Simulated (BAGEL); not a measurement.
# C2H5F (SMILES CCF) at HF/6-31G(d) (density fitting with qzvpp-jkfit, spherical functions)

Aim: the electronic atomisation energy of C2H5F at HF/6-31G* (density fitting with qzvpp-jkfit, spherical functions), from 4 runs. 

Program for the calculation: BAGEL 1.2.2.

12 further runs of the same task are left out: 12 set aside as unsound or not needed.

**Experimental background.**

From NIST CCCBDB, for the gas: dipole moment 1.96 D.

The results are compared with them further down.

### Step 1. The molecule

C2H5F has 8 atoms, charge 0, and is taken as a singlet. As SMILES, `CCF`. The coordinates come from a PBE0-D4/def2-TZVP relaxation.

Bond lengths: C1–C2 1.504 Å, C2–F3 1.386 Å, C1–H4 1.093 Å, C1–H5 1.092 Å, C1–H6 1.091 Å, C2–H7 1.094 Å, C2–H8 1.094 Å. Some angles: C1–C2–F3 110.1°, C1–C2–H7 111.6°, C1–C2–H8 111.6°, F3–C2–H7 107.4°, F3–C2–H8 107.4°, C2–C1–H4 109.9°, C2–C1–H5 110.8°, C2–C1–H6 110.8°, H7–C2–H8 108.6°, H4–C1–H5 108.4°.

### Step 2. A single-point energy at HF/6-31G(d) (density fitting with qzvpp-jkfit, spherical functions)

Contents of input.json:

```json
{ "bagel": [

{
  "title": "molecule",
  "basis": "6-31gs.json",
  "df_basis": "qzvpp-jkfit",
  "angstrom": "true",
  "geometry": [
    { "atom": "C", "xyz": [      -0.431700,       0.566900,      -0.264600 ] },
    { "atom": "C", "xyz": [       0.378400,      -0.599100,       0.230500 ] },
    { "atom": "F", "xyz": [       1.663300,      -0.186400,       0.546500 ] },
    { "atom": "H", "xyz": [      -1.443900,       0.237400,      -0.512600 ] },
    { "atom": "H", "xyz": [       0.018600,       0.998500,      -1.160400 ] },
    { "atom": "H", "xyz": [      -0.500300,       1.343000,       0.499800 ] },
    { "atom": "H", "xyz": [       0.464000,      -1.381500,      -0.529800 ] },
    { "atom": "H", "xyz": [      -0.056300,      -1.036000,       1.134800 ] }
  ]
},

{ "title": "hf" },

{ "title": "print", "file": "orbitals.molden", "orbitals": "true" }

]}
```

The basis set 6-31G* is read from a file made from the Basis Set Exchange's data (not shown).

Launch:

```bash
$ BAGEL_NUM_THREADS=1 BAGEL input.json > input.out
```

The program printed:

```text
* using 1 threads per process

  ===============================================================
  ===============================================================

  *** Geometry ***

  { "atom" : "C", "xyz" : [     -0.815795,      1.071286,     -0.500022 ] },
  { "atom" : "C", "xyz" : [      0.715072,     -1.132135,      0.435582 ] },
  { "atom" : "F", "xyz" : [      3.143181,     -0.352245,      1.032735 ] },
  { "atom" : "H", "xyz" : [     -2.728576,      0.448621,     -0.968674 ] },
  { "atom" : "H", "xyz" : [      0.035149,      1.886892,     -2.192838 ] },
  { "atom" : "H", "xyz" : [     -0.945430,      2.537902,      0.944485 ] },
  { "atom" : "H", "xyz" : [      0.876833,     -2.610657,     -1.001177 ] },
  { "atom" : "H", "xyz" : [     -0.106392,     -1.957756,      2.144461 ] },

  Number of auxiliary basis functions:      317

  Since a DF basis is specified, we compute 2- and 3-index integrals:
    o Being stored without compression. Storage requirement is 0.007 GB

  Number of basis functions:       52
  Number of electrons      :       26

    * METHOD: MOLECULE                             0.14

  *** RHF ***

  === Nuclear Repulsion ===
    79.4159691191

      * DIIS with orbital gradients will be used.

  === RHF iteration (6-31gs.json) ===
      0       -177.95902153          0.02285895           0.02
      1       -178.04787543          0.01163007           0.02
      2       -178.07375008          0.00230035           0.02
      3       -178.07496382          0.00053380           0.02
      4       -178.07502716          0.00009937           0.02
      5       -178.07503116          0.00002140           0.02
      6       -178.07503139          0.00000506           0.02
      7       -178.07503140          0.00000132           0.02
      8       -178.07503140          0.00000028           0.02
      9       -178.07503140          0.00000009           0.02
     10       -178.07503140          0.00000004           0.03
     11       -178.07503140          0.00000001           0.03
    * SCF iteration converged.

    * Permanent dipole moment:
           (    0.756203,     0.171094,     0.200864) a.u.

    * METHOD: HF                                   0.30

    * METHOD: PRINT                                0.01

  ===============================================================
```

It took 0.75 s on 1 thread of Intel Xeon Platinum 8259CL at 2.50GHz (Skylake/Cascade Lake), shared host.

### Step 3. The C atom, same level

Contents of input.json:

```json
{ "bagel": [

{
  "title": "molecule",
  "basis": "6-31gs.json",
  "df_basis": "qzvpp-jkfit",
  "angstrom": true,
  "geometry": [
    { "atom": "C", "xyz": [       0.000000,       0.000000,       0.000000 ] }
  ]
},

{
  "title": "uhf",
  "charge": 0,
  "nopen": 2
},

{
  "title": "print",
  "file": "orbitals.molden",
  "orbitals": true
}

]}
```

The basis set 6-31G* is read from a file made from the Basis Set Exchange's data (not shown).

Run the same way, it converges to -37.68057 Eh (log not shown).

### Step 4. The F atom, same level

Contents of hf.json:

```json
{ "bagel" : [

{
  "title" : "molecule",
  "basis" : "6-31gs.json",
  "df_basis" : "qzvpp-jkfit",
  "angstrom" : true,
  "geometry" : [
    { "atom" : "F", "xyz" : [    0.000000,    0.000000,    0.000000 ] }
  ]
},
{ "title" : "uhf", "charge" : 0, "nopen" : 1 },
{ "title" : "print", "file" : "orbitals.molden", "orbitals" : true }

]}
```

The basis set 6-31G* is read from a file made from the Basis Set Exchange's data (not shown).

Launch:

```bash
$ BAGEL_NUM_THREADS=1 BAGEL hf.json > hf.out
```

The program printed:

```text
* using 1 threads per process

  ===============================================================
  ===============================================================

  *** Geometry ***

  { "atom" : "F", "xyz" : [      0.000000,      0.000000,      0.000000 ] },

  Number of auxiliary basis functions:       77

  Since a DF basis is specified, we compute 2- and 3-index integrals:
    o Being stored without compression. Storage requirement is 0.000 GB

  Number of basis functions:       14
  Number of electrons      :        9

    * METHOD: MOLECULE                             0.01

  *** Open-shell HF ***

  === Nuclear Repulsion ===
     0.0000000000

      * DIIS with orbital gradients will be used.

  === UHF iteration (6-31gs.json) ===
      0        -99.35310012          0.02986600           0.00
      1        -99.36234410          0.00996997           0.00
      2        -99.36325570          0.00368777           0.00
      3        -99.36337650          0.00059431           0.00
      4        -99.36339993          0.00009761           0.00
      5        -99.36340149          0.00000362           0.00
      6        -99.36340154          0.00000121           0.00
      7        -99.36340154          0.00000045           0.00
      8        -99.36340154          0.00000005           0.00
      9        -99.36340154          0.00000000           0.00
    * SCF iteration converged.

    * S^2 (UHF) is 0.7526

    * Permanent dipole moment:
           (    0.000000,    -0.000000,    -0.000000) a.u.

    * METHOD: UHF                                  0.02

    * METHOD: PRINT                                0.00

  ===============================================================
```

Wall time 0.28 s (1 thread of Intel Xeon Platinum 8259CL at 2.50GHz (Skylake/Cascade Lake), shared host).

### Step 5. The H atom at the same level

Contents of calc.json:

```json
{ "bagel": [

{
  "title": "molecule",
  "basis": "6-31gs.json",
  "df_basis": "qzvpp-jkfit",
  "angstrom": true,
  "geometry": [
    { "atom": "H", "xyz": [       0.000000,       0.000000,       0.000000 ] }
  ]
},

{
  "title": "uhf",
  "nopen": 1
},

{
  "title": "print",
  "file": "orbitals.molden",
  "orbitals": true
}

]}
```

The basis set 6-31G* is read from a file made from the Basis Set Exchange's data (not shown).

Run the same way, it converges to -0.49823 Eh (log not shown).

### Step 6. Results

Level: HF/6-31G* (density fitting with qzvpp-jkfit, spherical functions).

```
                     quantity          value
       molecule: total energy  -178.07503 Eh
      molecule: dipole moment         2.04 D
        molecule: HOMO energy      -13.35 eV
        molecule: LUMO energy        6.56 eV
      molecule: HOMO–LUMO gap       19.91 eV
         C atom: total energy   -37.68057 Eh
        C atom: dipole moment         0.00 D
                 C atom: ⟨S²⟩          2.005
         F atom: total energy   -99.36340 Eh
        F atom: dipole moment         0.00 D
                 F atom: ⟨S²⟩          0.753
         H atom: total energy    -0.49823 Eh
        H atom: dipole moment         0.00 D
                 H atom: ⟨S²⟩          0.750
electronic atomisation energy      23.383 eV
```

**Reading.** Taking the molecule apart into free atoms costs 23.38 eV (539 kcal/mol), before zero-point energy and without spin-orbit coupling. Hartree–Fock lacks the correlation of the bonding pairs, which as a rule makes this value much too low; in minimal bases other errors can mask that. At HF/6-31G*: Experiment gives 1.96 D for the dipole moment (NIST CCCBDB), so the computed value is 0.08 D (4 %) too high.
